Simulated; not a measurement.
The system is Ge2Sb2Te5.

```xyz
9
Lattice="4.2941 0.0000 0.0000 -2.1470 3.7188 0.0000 0.0000 0.0000 17.1013" Properties=species:S:1:pos:R:3 pbc="T T T"
Te    2.1470    1.2396    7.1807
Te    0.0000    2.4792    9.9206
Te    0.0000    2.4792    3.4466
Te    2.1470    1.2396   13.6547
Te    0.0000    0.0000    0.0000
Sb    0.0000    0.0000    5.4736
Sb    0.0000    0.0000   11.6278
Ge    2.1470    1.2396    1.7596
Ge    0.0000    2.4792   15.3417
```

The cell comes from a database or a generator and needn't be the stable form of this composition.

| Property | Result |
| --- | --- |
| Program | unnamed code |
| Task | relaxation of cell and atoms |
| Functional | BLYP |
| Potentials or basis | built-in PAW |
| Cutoff | 420 eV (not typed: the program's choice for these potentials) |
| k mesh | 7 × 7 × 2 |
| Occupations | fermi-dirac, width 0.05 eV |
| Spin | no spin polarisation |

At the start: volume 30.34 Å³/atom.

Task: Where does the relaxation end?

Result: It ends after 21 steps and the volume is 42.65 Å³/atom (+40.6 %); space group P-3m1 (No. 164, to 0.05 Å).

Step by step:
| step | energy change (eV) | largest force (eV/Å) | volume (Å³) |
| --- | --- | --- | --- |
| 1 | 0.0000 | 0.0970 | 273.09 |
| 2 | -0.3127 | 0.3674 | 312.20 |
| 3 | -0.4015 | 0.1055 | 306.82 |
| 4 | -0.4349 | 0.0251 | 309.59 |
| 5 | -0.4530 | 0.0161 | 315.90 |
| 6 | -0.4587 | 0.0150 | 322.96 |
| 7 | -0.4588 | 0.0057 | 324.77 |
| 8 | -0.4749 | 0.0054 | 324.77 |
| 9 | -0.4805 | 0.0077 | 331.46 |
| 10 | -0.4870 | 0.0072 | 341.78 |
| 11 | -0.4893 | 0.0109 | 353.07 |
| 12 | -0.4884 | 0.0150 | 358.74 |
| 13 | -0.4891 | 0.0046 | 356.76 |
| 14 | -0.4955 | 0.0043 | 356.76 |
| 15 | -0.4960 | 0.0151 | 362.33 |
| 16 | -0.4961 | 0.0123 | 374.95 |
| 17 | -0.4946 | 0.0172 | 386.06 |
| 18 | -0.4953 | 0.0077 | 382.77 |
| 19 | -0.4953 | 0.0010 | 383.25 |
| 20 | -0.4952 | 0.0002 | 383.83 |
| 21 | -0.4991 | 0.0002 | 383.83 |

Final structure:
```
CELL_PARAMETERS angstrom
4.42356 0.00000 0.00000
-2.21178 3.83091 0.00000
0.00000 0.00000 22.65008
ATOMIC_POSITIONS crystal
Te 0.66667 0.33333 0.32381
Te 0.33333 0.66667 0.67619
Te 0.33333 0.66667 0.15626
Te 0.66667 0.33333 0.84374
Te 0.00000 0.00000 0.00000
Sb 0.00000 0.00000 0.24915
Sb 0.00000 0.00000 0.75085
Ge 0.66667 0.33333 0.07945
Ge 0.33333 0.66667 0.92055
```

Caveat: the volume moved by over 15 %; the plane-wave basis is chosen anew once the cell has moved, so the energies of steps on either side of that aren't comparable; the PAW data sets come from PBE, with cores solved anew for the run's functional, which leaves a small shift of forces and pressure.

Time and hardware: a run of the BLYP cell relaxation behind this (9 atoms in its input) took 3.5 min of wall time on 4 threads of Intel Xeon Platinum 8375C (Ice Lake), with a peak memory of 1.4 GiB. Command: `dft run input.yaml --threads 4 --pin off --max-ram 11264MiB --backend cpu --events-out ev --progress --plain --runs-dir out`. The host was shared with other jobs. The program was a development build.
